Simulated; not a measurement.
**BiSbPd2: single points about a listed cell**

A set of self-consistent runs on BiSbPd2 under further strains and shifts, swapped elements, distortions that keep the symmetry, to map its energy surface near the listed cell.

Method: DFT PBEsol, scalar-relativistic, plane waves, PAW.

**1. The system as given**

The structure is hexagonal, space group P-6m2 (No. 187). Conventional cell: a = 4.190 Å, b = 4.190 Å, c = 5.693 Å, α = 90.00°, β = 90.00°, γ = 120.00°. Sb (site symmetry -6m2) has 6 Pd at 2.79 Å as nearest neighbours. Bi (site symmetry -6m2) has 6 Pd at 2.83 Å as nearest neighbours. Pd (site symmetry 3m) has 2 Pd at 2.77 to 2.92 Å and 3 Sb at 2.79 Å and 3 Bi at 2.83 Å as nearest neighbours.

Structure file:

```
CELL_PARAMETERS angstrom
4.19009 0.00000 0.00000
-2.09504 3.62872 0.00000
0.00000 0.00000 5.69250
ATOMIC_POSITIONS crystal
Sb 0.66667 0.33333 0.00000
Bi 0.00000 0.00000 0.50000
Pd 0.33333 0.66667 0.75651
Pd 0.33333 0.66667 0.24349
```

The structure comes from the Materials Project (structure only).

**2. A change within the space group**

What differs from the listed cell: strain xx, yy, zz, yz, xz, xy = -3.6, -3.6, -0.6, +0.0, +0.0, +0.0 %; atoms moved by 0.06 Å root mean square, at most 0.08 Å.

input.yaml

```yaml
crystal:
  lattice:
    - [4.0387822005, 0.0, 0.0]
    - [-2.0193911002, 3.497687986, 0.0]
    - [0.0, 0.0, 5.6577214588]
  atoms:
    - { symbol: Sb, position: [0.66666667, 0.33333333, 0.0] }
    - { symbol: Bi, position: [0.0, 0.0, 0.5] }
    - { symbol: Pd, position: [0.33333333, 0.66666667, 0.7714182549] }
    - { symbol: Pd, position: [0.33333333, 0.66666667, 0.2285817451] }
basis:
  ecutwfc: 420
kpoints:
  mp_grid: { grid: [12, 12, 8] }
hamiltonian:
  xc: pbesol
scf:
  occupations: { method: gaussian, width: 0.1 }
output:
  forces: true
  stress: true
  eigenvalues: true
```

The program printed:

```text
Warning: RAYON_NUM_THREADS=1 ignored (pool sized by the plan → 1); use --threads N
Engine: dft, x86_64-unknown-linux-gnu
Pseudopotentials: kind: paw
Pseudopotential: Sb, paw, valence charge 15, recommended cutoff 420 eV (normal), Sb.paw
Pseudopotential: Bi, paw, valence charge 15, recommended cutoff 420 eV (normal), Bi.paw
Pseudopotential: Pd, paw, valence charge 18, recommended cutoff 420 eV (normal), Pd.paw
Functional definition: PBEsol
  exchange = pbesol_x
  correlation = pbesol_c
Crystal: 4 atoms, lattice volume = 79.923 Å³
Basis set: ecut = 420 eV, 1567 PW (Γ), exchange–correlation on 54×54×80 points (8 copies of the dense FFT grid, shifted against one another)
Bands: 40, of which v1, the nominal top of the filled ones, is band 33 counted from 1 (32 counted from 0)
Symmetry: 12 space group operations
Space group: P-6m2 (ITA 187), of the structure as read, at distance tolerance 4.3e-5 Å
k-points: 95 of 1152 (time reversal used)
Non-local potential: Sb, projectors of the file, l = 0: 2, l = 1: 2, l = 2: 2, l = 3: 2
Non-local potential: Bi, projectors of the file, l = 0: 2, l = 1: 2, l = 2: 2, l = 3: 2
Non-local potential: Pd, projectors of the file, l = 0: 2, l = 1: 2, l = 2: 2, l = 3: 1
PAW form: soft (Blöchl's): semilocal exchange-correlation on the pseudo side does not see the compensation charge
PAW frozen core: Sb, regenerated for the run's functional, and the local potential with it (the file was generated under x = pbe(κ = 0.804, μ = 0.2195149727645171), c = pbe(β = 0.06672455060314922))
PAW frozen core: Bi, regenerated for the run's functional, and the local potential with it (the file was generated under x = pbe(κ = 0.804, μ = 0.2195149727645171), c = pbe(β = 0.06672455060314922))
PAW frozen core: Pd, regenerated for the run's functional, and the local potential with it (the file was generated under x = pbe(κ = 0.804, μ = 0.2195149727645171), c = pbe(β = 0.06672455060314922))
PAW one-centre angular grid: Sb, 590 points (default); XC on 64 Gauss nodes
PAW one-centre angular grid: Bi, 590 points (default); XC on 64 Gauss nodes
PAW one-centre angular grid: Pd, 590 points (default); XC on 64 Gauss nodes
Initial density: superposition of atomic densities (neutral atoms: chi_scale 0, normalization atom), corrected by the library's trained network
Initial wavefunctions: pseudopotential atomic-orbital guess
Functional: x = pbesol(κ = 0.804, μ = 0.12345679012345678), c = pbesol(β = 0.046)
SCF iter   1: F=—  HF=-32464.703708 eV  |F-HF|=—  |Δ(HF+E_count)|=         —  Δρ=6.54e-3  dr2=3.46e-2  ethr=1.77e-3  ⟨swp⟩=7.0  Hψ=15698  notcnv=0  defer=10
preconditioner: auto → Kerker (q_TF=auto, 2.643 Å⁻¹)  [metal: Δε(μ)=0.038 eV  Ē_g=17.488 eV  σ=0.100 eV  W_gap=0.21  n_scr=22 (ndim 8)  ℏωp=29.4 eV  f_vac=0.008  D(μ)=1.40/eV (n_scr^D=2)]
SCF iter   2: F=—  HF=-32464.698259 eV  |F-HF|=—  |Δ(HF+E_count)|=   5.45e-3  Δρ=2.65e-3  dr2=5.65e-3  ethr=5.23e-5  ⟨swp⟩=2.3  Hψ=6747  notcnv=0  defer=17
SCF iter   3: F=—  HF=-32464.697229 eV  |F-HF|=—  |Δ(HF+E_count)|=   1.03e-3  Δρ=6.34e-4  dr2=3.96e-4  ethr=8.56e-6  ⟨swp⟩=2.3  Hψ=4973  notcnv=0  defer=17
SCF iter   4: F=—  HF=-32464.697170 eV  |F-HF|=—  |Δ(HF+E_count)|=   5.93e-5  Δρ=1.52e-4  dr2=3.26e-5  ethr=6.00e-7  ⟨swp⟩=2.0  Hψ=4775  notcnv=0  defer=17
SCF iter   5: F=—  HF=-32464.697173 eV  |F-HF|=—  |Δ(HF+E_count)|=   3.14e-6  Δρ=6.01e-5  dr2=4.11e-6  ethr=4.93e-8  ⟨swp⟩=2.1  Hψ=5524  notcnv=0  defer=17
SCF iter   6: F=—  HF=-32464.697173 eV  |F-HF|=—  |Δ(HF+E_count)|=   1.95e-7  Δρ=1.80e-5  dr2=4.08e-7  ethr=6.23e-9  ⟨swp⟩=2.0  Hψ=5689  notcnv=0  defer=17
SCF iter   7: F=-32464.697173 eV  HF=-32464.697173 eV  |F-HF|=3.07e-8  |Δ(HF+E_count)|=   4.45e-8  Δρ=5.35e-6  dr2=6.16e-8  ethr=1.52e-10  ⟨swp⟩=9.5  Hψ=16602  notcnv=0
SCF 1 converged in 7 iterations: F = -32464.697173 eV  dr2 = 6.16e-8
SCF converged after 7 iterations
Free energy (F): -32464.697173 eV
Harris-Foulkes:  -32464.697173 eV  (|F-HF|=3.07e-8)
Internal energy: -32464.690463 eV  (E = F + TS)
E sigma→0 (E₀):  -32464.693818 eV
Entropy (-TS):   -0.006710 eV (-1.678 meV/atom)
Fermi energy:    16.254391 eV
--- Per-component energies (eV) ---
  E_band       = -531.239379
  E_kinetic    = 1549.034083
  E_local      = -7199.394884  (includes V_loc(G=0)·N_el)
  E_nonlocal   = 1367.553608
  E_hartree    = 2934.266815
  E_xc         = -627.060599
  E_vxc        = -668.598455  (∫ρ·V_xc dr)
  E_paw        = -22383.863740  (= ΣΔE_a)
  E_vpaw       = -1448.365815  (= ΣTr[D̂ρ^β])
  E_aug_tail   = -0.000043  (compensation charges beyond the density's cutoff)
  E_ewald      = -8106.252361
  E_core_change = 1.026657  (= ΣΔE_core)
  E_smearing   = -0.006710  (= −TS)
  E_closure    = 0.000000  (closes the sum)
  Σ components = -32464.697173   (vs F -32464.697173, Δ=0.00e0)
--- Forces (eV/Å), atoms counted from 1 ---
  atom   1  Sb     0.00000000    -0.00000000     0.00000000
  atom   2  Bi     0.00000000     0.00000000     0.00000000
  atom   3  Pd     0.00000000    -0.00000000    -1.40602299
  atom   4  Pd     0.00000000    -0.00000000     1.40602299
  max |Σ_I F_I| component: 6.94e-18 eV/Å
--- Stress (GPa, compression-positive) ---
        8.248604      -0.000000       0.000000
       -0.000000       8.248604       0.000000
        0.000000       0.000000       9.198722
  P = ⅓ Tr σ = 8.5653 GPa (85.653 kbar)
--- Band table (eV; the first three rows and the last of 95) ---
  k-point 0: bands = ["-68.6224", "-68.5991", "-34.5160", "-34.4181", "-34.4181", "-34.3926", "-34.3926", "-34.2675", "-12.9871", "-12.9871", "-12.9792", "-12.9792", "-12.9777", "-6.6536", "-6.6536", "-6.6506", "-6.6506", "-6.6368", "3.2201", "6.5461", "9.8730", "10.8633", "10.8633", "11.3245", "12.2381", "12.2381", "12.8307", "12.8307", "13.8123", "13.8123", "15.9766", "17.1742", "17.1742", "19.2028", "19.4086", "19.7654", "19.7654", "21.4814", "22.5418", "22.5418"]
  k-point 1: bands = ["-68.6221", "-68.5993", "-34.5117", "-34.4177", "-34.4177", "-34.3930", "-34.3930", "-34.2719", "-12.9871", "-12.9871", "-12.9792", "-12.9792", "-12.9777", "-6.6536", "-6.6536", "-6.6507", "-6.6507", "-6.6367", "3.2855", "6.2903", "10.1969", "10.9149", "10.9149", "11.3904", "12.2695", "12.2695", "12.7494", "12.7494", "13.7156", "13.7156", "15.8206", "17.3481", "17.3481", "18.6063", "19.6174", "19.7169", "19.7169", "21.8891", "22.5554", "22.5555"]
  k-point 2: bands = ["-68.6214", "-68.6000", "-34.5006", "-34.4167", "-34.4167", "-34.3940", "-34.3940", "-34.2832", "-12.9871", "-12.9871", "-12.9792", "-12.9792", "-12.9776", "-6.6535", "-6.6535", "-6.6509", "-6.6509", "-6.6363", "3.4740", "5.7405", "10.9186", "11.0627", "11.0627", "11.5685", "12.3550", "12.3550", "12.5253", "12.5253", "13.5016", "13.5016", "15.4841", "17.5290", "17.7842", "17.7842", "19.5619", "19.5619", "20.0708", "22.4680", "22.6065", "22.6065"]
  k-point 94: bands = ["-68.6203", "-68.6010", "-34.4822", "-34.4176", "-34.4168", "-34.3980", "-34.3972", "-34.3013", "-12.9891", "-12.9868", "-12.9749", "-12.9723", "-12.9723", "-6.6581", "-6.6579", "-6.6321", "-6.6317", "-6.6121", "5.1287", "6.2416", "10.4886", "10.8277", "11.3357", "11.7364", "11.8654", "12.1691", "12.6442", "12.6495", "13.1396", "13.3913", "13.9760", "14.0267", "14.1674", "14.7332", "19.8836", "20.5250", "22.0768", "23.0347", "23.0810", "24.1658"]
```

It took 11 s on 1 thread of an x86-64 CPU, shared host; peak memory 0.55 GiB.

**3. A distortion that keeps the symmetry**

What differs from the listed cell: strain xx, yy, zz, yz, xz, xy = -2.0, -2.0, +7.0, +0.0, +0.0, +0.0 %; atoms moved by 0.10 Å root mean square, at most 0.14 Å.

input.yaml

```yaml
crystal:
  lattice:
    - [4.1062006877, 0.0, 0.0]
    - [-2.0531003438, 3.5560741086, 0.0]
    - [0.0, 0.0, 6.0908639854]
  atoms:
    - { symbol: Sb, position: [0.66666667, 0.33333333, 0.0] }
    - { symbol: Bi, position: [0.0, 0.0, 0.5] }
    - { symbol: Pd, position: [0.33333333, 0.66666667, 0.7316687486] }
    - { symbol: Pd, position: [0.33333333, 0.66666667, 0.2683312514] }
basis:
  ecutwfc: 420
kpoints:
  mp_grid: { grid: [12, 12, 8] }
hamiltonian:
  xc: pbesol
scf:
  occupations: { method: gaussian, width: 0.1 }
output:
  forces: true
  stress: true
  eigenvalues: true
```

The program printed:

```text
Warning: RAYON_NUM_THREADS=1 ignored (pool sized by the plan → 1); use --threads N
[... 8 set-up lines as earlier in the session ...]
Crystal: 4 atoms, lattice volume = 88.939 Å³
Basis set: ecut = 420 eV, 1725 PW (Γ), exchange–correlation on 60×60×90 points (8 copies of the dense FFT grid, shifted against one another)
Bands: 40, of which v1, the nominal top of the filled ones, is band 33 counted from 1 (32 counted from 0)
[... 1 set-up line as earlier in the session ...]
Space group: P-6m2 (ITA 187), of the structure as read, at distance tolerance 4.5e-5 Å
k-points: 95 of 1152 (time reversal used)
[... 13 set-up lines as earlier in the session ...]
SCF iter   1: F=—  HF=-32464.540675 eV  |F-HF|=—  |Δ(HF+E_count)|=         —  Δρ=7.52e-3  dr2=6.34e-2  ethr=1.77e-3  ⟨swp⟩=6.7  Hψ=15467  notcnv=0  defer=4
preconditioner: auto → LDOS  [metal: Δε(μ)=0.038 eV  Ē_g=12.790 eV  σ=0.100 eV  W_gap=0.21  n_scr=22 (ndim 8)  ℏωp=24.9 eV  f_vac=0.011  D(μ)=1.79/eV (n_scr^D=8)  β→1.0]
SCF iter   2: F=—  HF=-32464.539056 eV  |F-HF|=—  |Δ(HF+E_count)|=   1.62e-3  Δρ=6.87e-3  dr2=4.00e-2  ethr=9.60e-5  ⟨swp⟩=2.0  Hψ=7954  notcnv=0  defer=182
preconditioner: auto → Kerker (q_TF=auto, 2.596 Å⁻¹)  [metal: Δε(μ)=0.021 eV  Ē_g=12.861 eV  σ=0.100 eV  W_gap=0.12  n_scr=22 (ndim 8)  ℏωp=24.9 eV  f_vac=0.010  D(μ)=1.85/eV (n_scr^D=8)  β→0.5]
SCF iter   3: F=—  HF=-32464.529885 eV  |F-HF|=—  |Δ(HF+E_count)|=   9.17e-3  Δρ=7.51e-4  dr2=4.44e-4  ethr=6.06e-5  ⟨swp⟩=2.0  Hψ=4717  notcnv=0  defer=182
SCF iter   4: F=—  HF=-32464.529861 eV  |F-HF|=—  |Δ(HF+E_count)|=   2.43e-5  Δρ=1.39e-4  dr2=3.21e-5  ethr=6.72e-7  ⟨swp⟩=2.3  Hψ=5637  notcnv=0  defer=182
SCF iter   5: F=—  HF=-32464.529857 eV  |F-HF|=—  |Δ(HF+E_count)|=   3.18e-6  Δρ=5.88e-5  dr2=4.77e-6  ethr=4.86e-8  ⟨swp⟩=2.5  Hψ=5964  notcnv=0  defer=182
SCF iter   6: F=—  HF=-32464.529857 eV  |F-HF|=—  |Δ(HF+E_count)|=   1.69e-7  Δρ=1.92e-5  dr2=4.90e-7  ethr=7.23e-9  ⟨swp⟩=2.1  Hψ=4649  notcnv=0  defer=182
SCF iter   7: F=-32464.529857 eV  HF=-32464.529857 eV  |F-HF|=2.98e-8  |Δ(HF+E_count)|=   9.32e-8  Δρ=7.02e-6  dr2=7.43e-8  ethr=1.52e-10  ⟨swp⟩=9.7  Hψ=16563  notcnv=0
SCF 1 converged in 7 iterations: F = -32464.529857 eV  dr2 = 7.43e-8
SCF converged after 7 iterations
Free energy (F): -32464.529857 eV
Harris-Foulkes:  -32464.529857 eV  (|F-HF|=2.98e-8)
Internal energy: -32464.520745 eV  (E = F + TS)
E sigma→0 (E₀):  -32464.525301 eV
Entropy (-TS):   -0.009112 eV (-2.278 meV/atom)
Fermi energy:    14.015908 eV
--- Per-component energies (eV) ---
  E_band       = -655.446839
  E_kinetic    = 1540.228337
  E_local      = -7586.062063  (includes V_loc(G=0)·N_el)
  E_nonlocal   = 1366.958432
  E_hartree    = 3066.253458
  E_xc         = -622.652945
  E_vxc        = -662.704716  (∫ρ·V_xc dr)
  E_paw        = -22382.700899  (= ΣΔE_a)
  E_vpaw       = -1446.383596  (= ΣTr[D̂ρ^β])
  E_aug_tail   = -0.000062  (compensation charges beyond the density's cutoff)
  E_ewald      = -7847.571660
  E_core_change = 1.026657  (= ΣΔE_core)
  E_smearing   = -0.009112  (= −TS)
  E_closure    = -0.000000  (closes the sum)
  Σ components = -32464.529857   (vs F -32464.529857, Δ=0.00e0)
--- Forces (eV/Å), atoms counted from 1 ---
  atom   1  Sb     0.00000000    -0.00000000     0.00000000
  atom   2  Bi    -0.00000000     0.00000000     0.00000000
  atom   3  Pd     0.00000000     0.00000000     1.26987508
  atom   4  Pd     0.00000000     0.00000000    -1.26987508
  max |Σ_I F_I| component: 6.48e-17 eV/Å
--- Stress (GPa, compression-positive) ---
       -1.734822      -0.000000       0.000000
       -0.000000      -1.734822       0.000000
        0.000000       0.000000      -6.591238
  P = ⅓ Tr σ = -3.3536 GPa (-33.536 kbar)
--- Band table (eV; the first three rows and the last of 95) ---
  k-point 0: bands = ["-70.4715", "-70.4640", "-36.2991", "-36.2472", "-36.2472", "-36.2374", "-36.2374", "-36.1966", "-14.9777", "-14.9777", "-14.9669", "-14.9669", "-14.9581", "-8.8327", "-8.8327", "-8.8289", "-8.8289", "-8.8190", "1.6052", "4.5713", "8.2791", "9.4833", "9.4833", "9.9633", "10.7091", "10.7091", "11.0398", "11.0398", "11.7223", "11.7223", "13.3605", "15.0264", "15.0264", "16.4308", "17.3883", "17.3883", "17.4250", "18.4787", "20.4104", "20.4104"]
  k-point 1: bands = ["-70.4714", "-70.4641", "-36.2972", "-36.2470", "-36.2470", "-36.2376", "-36.2376", "-36.1985", "-14.9777", "-14.9777", "-14.9669", "-14.9669", "-14.9580", "-8.8327", "-8.8327", "-8.8289", "-8.8289", "-8.8189", "1.6442", "4.4218", "8.5140", "9.5240", "9.5240", "10.0051", "10.7333", "10.7333", "10.9765", "10.9765", "11.6590", "11.6590", "13.2461", "15.1551", "15.1551", "15.8773", "17.3414", "17.3414", "17.5964", "18.9219", "20.4285", "20.4285"]
  k-point 2: bands = ["-70.4711", "-70.4643", "-36.2921", "-36.2466", "-36.2466", "-36.2380", "-36.2380", "-36.2036", "-14.9777", "-14.9777", "-14.9669", "-14.9669", "-14.9580", "-8.8328", "-8.8328", "-8.8289", "-8.8289", "-8.8188", "1.7494", "4.0880", "9.0910", "9.6403", "9.6403", "10.1126", "10.7906", "10.7906", "10.8111", "10.8111", "11.5139", "11.5139", "12.9645", "14.9194", "15.4829", "15.4829", "17.1996", "17.1996", "17.9810", "19.5940", "20.4925", "20.4926"]
  k-point 94: bands = ["-70.4707", "-70.4647", "-36.2834", "-36.2477", "-36.2472", "-36.2404", "-36.2400", "-36.2119", "-14.9731", "-14.9730", "-14.9684", "-14.9683", "-14.9533", "-8.8381", "-8.8358", "-8.8120", "-8.8096", "-8.7999", "2.9576", "4.9194", "9.0438", "9.3904", "9.6074", "10.1018", "10.1156", "10.3179", "10.9815", "11.0931", "11.2952", "11.6319", "11.8778", "12.0837", "12.3181", "12.6841", "17.1690", "17.4166", "19.5780", "19.6536", "19.9521", "20.6535"]
```

It took 13 s on 1 thread of an x86-64 CPU, shared host; peak memory 0.58 GiB.

**4. One element swapped, cell strained: Pd → Pt, first probe**

Against the listed cell: Pt takes all sites of Pd, and lengths are scaled by 0.994 as a first guess of the size; strain xx, yy, zz, yz, xz, xy = -1.4, -1.4, -1.4, +0.0, +0.0, +0.0 %.

input.yaml

```yaml
crystal:
  lattice:
    - [4.1041433035, 0.0, 0.0]
    - [-2.0520716517, 3.5542923616, 0.0]
    - [0.0, 0.0, 5.5757436576]
  atoms:
    - { symbol: Sb, position: [0.66666667, 0.33333333, 0.0] }
    - { symbol: Bi, position: [0.0, 0.0, 0.5] }
    - { symbol: Pt, position: [0.33333333, 0.66666667, 0.75651219] }
    - { symbol: Pt, position: [0.33333333, 0.66666667, 0.24348781] }
basis:
  ecutwfc: 420
kpoints:
  mp_grid: { grid: [6, 6, 4] }
hamiltonian:
  xc: pbesol
scf:
  occupations: { method: gaussian, width: 0.1 }
output:
  forces: true
  stress: true
  eigenvalues: true
```

The program printed:

```text
[... 36 lines left out ...]
SCF 1 converged in 6 iterations: F = -43418.871725 eV  dr2 = 1.78e-8
SCF converged after 6 iterations
Free energy (F): -43418.871725 eV
Harris-Foulkes:  -43418.871725 eV  (|F-HF|=2.14e-9)
Internal energy: -43418.866501 eV  (E = F + TS)
E sigma→0 (E₀):  -43418.869113 eV
Entropy (-TS):   -0.005224 eV (-1.306 meV/atom)
Fermi energy:    17.338371 eV
--- Per-component energies (eV) ---
  E_band       = -557.154767
  E_kinetic    = 1798.798259
  E_local      = -6562.517920  (includes V_loc(G=0)·N_el)
  E_nonlocal   = 1336.452633
  E_hartree    = 2546.538987
  E_xc         = -812.372827
  E_vxc        = -851.053182  (∫ρ·V_xc dr)
  E_paw        = -33647.324253  (= ΣΔE_a)
  E_vpaw       = -1371.913327  (= ΣTr[D̂ρ^β])
  E_aug_tail   = -0.000068  (compensation charges beyond the density's cutoff)
  E_ewald      = -8079.436883
  E_core_change = 0.995572  (= ΣΔE_core)
  E_smearing   = -0.005224  (= −TS)
  E_closure    = 0.000000  (closes the sum)
  Σ components = -43418.871725   (vs F -43418.871725, Δ=0.00e0)
--- Forces (eV/Å), atoms counted from 1 ---
  atom   1  Sb    -0.00000000     0.00000000     0.00000000
  atom   2  Bi     0.00000000     0.00000000     0.00000000
  atom   3  Pt     0.00000000     0.00000000    -0.09537530
  atom   4  Pt     0.00000000     0.00000000     0.09537530
  max |Σ_I F_I| component: 3.12e-17 eV/Å
--- Stress (GPa, compression-positive) ---
        9.736255      -0.000000       0.000000
       -0.000000       9.736255       0.000000
        0.000000       0.000000       6.610399
  P = ⅓ Tr σ = 8.6943 GPa (86.943 kbar)
--- Band table (eV; the first three rows and the last of 21) ---
  k-point 0: bands = ["-81.4106", "-81.3993", "-35.8166", "-35.6312", "-35.6312", "-35.6068", "-35.6068", "-35.5631", "-12.0994", "-12.0994", "-12.0814", "-12.0814", "-12.0663", "-5.7688", "-5.7688", "-5.7519", "-5.7519", "-5.7269", "3.6725", "7.4703", "10.1752", "11.4045", "11.4045", "11.5778", "12.9651", "12.9651", "13.7949", "13.7949", "15.0628", "15.0628", "17.5912", "17.5912", "17.9113", "19.8063", "19.9198", "20.8045", "21.3073", "21.3073", "23.0000"]
  k-point 1: bands = ["-81.4092", "-81.4007", "-35.7832", "-35.6280", "-35.6280", "-35.6100", "-35.6100", "-35.5974", "-12.0994", "-12.0994", "-12.0814", "-12.0814", "-12.0662", "-5.7687", "-5.7687", "-5.7522", "-5.7522", "-5.7264", "3.9540", "6.4735", "11.4471", "11.6658", "11.6658", "11.9882", "13.1574", "13.1574", "13.3432", "13.3432", "14.5103", "14.5103", "16.6531", "17.8698", "18.4937", "18.4937", "20.8478", "20.9997", "20.9997", "22.2439", "23.2197"]
  k-point 2: bands = ["-81.4070", "-81.4029", "-35.7254", "-35.6561", "-35.6226", "-35.6226", "-35.6154", "-35.6154", "-12.0994", "-12.0994", "-12.0814", "-12.0814", "-12.0661", "-5.7686", "-5.7686", "-5.7525", "-5.7525", "-5.7259", "4.4591", "5.5199", "12.2872", "12.2872", "12.5196", "12.5196", "12.6218", "12.6778", "13.5750", "13.5750", "13.8907", "13.8907", "15.8097", "16.0872", "19.7848", "19.7848", "20.1532", "20.1532", "22.2851", "22.8272", "23.1294"]
  k-point 20: bands = ["-81.4070", "-81.4029", "-35.7251", "-35.6557", "-35.6247", "-35.6241", "-35.6176", "-35.6169", "-12.0954", "-12.0941", "-12.0835", "-12.0812", "-12.0615", "-5.7599", "-5.7546", "-5.7507", "-5.7492", "-5.7052", "5.7188", "7.0402", "11.2520", "11.3264", "11.3899", "11.5944", "12.6104", "12.7995", "13.6185", "13.7388", "13.8482", "13.9628", "15.1073", "15.2164", "15.4912", "15.7089", "21.6308", "21.9217", "22.9173", "23.0599", "23.6080"]
```

Wall time 2.7 s (1 thread of an x86-64 CPU, shared host); peak memory 0.42 GiB.

(Part 1 of 2 ends here.)
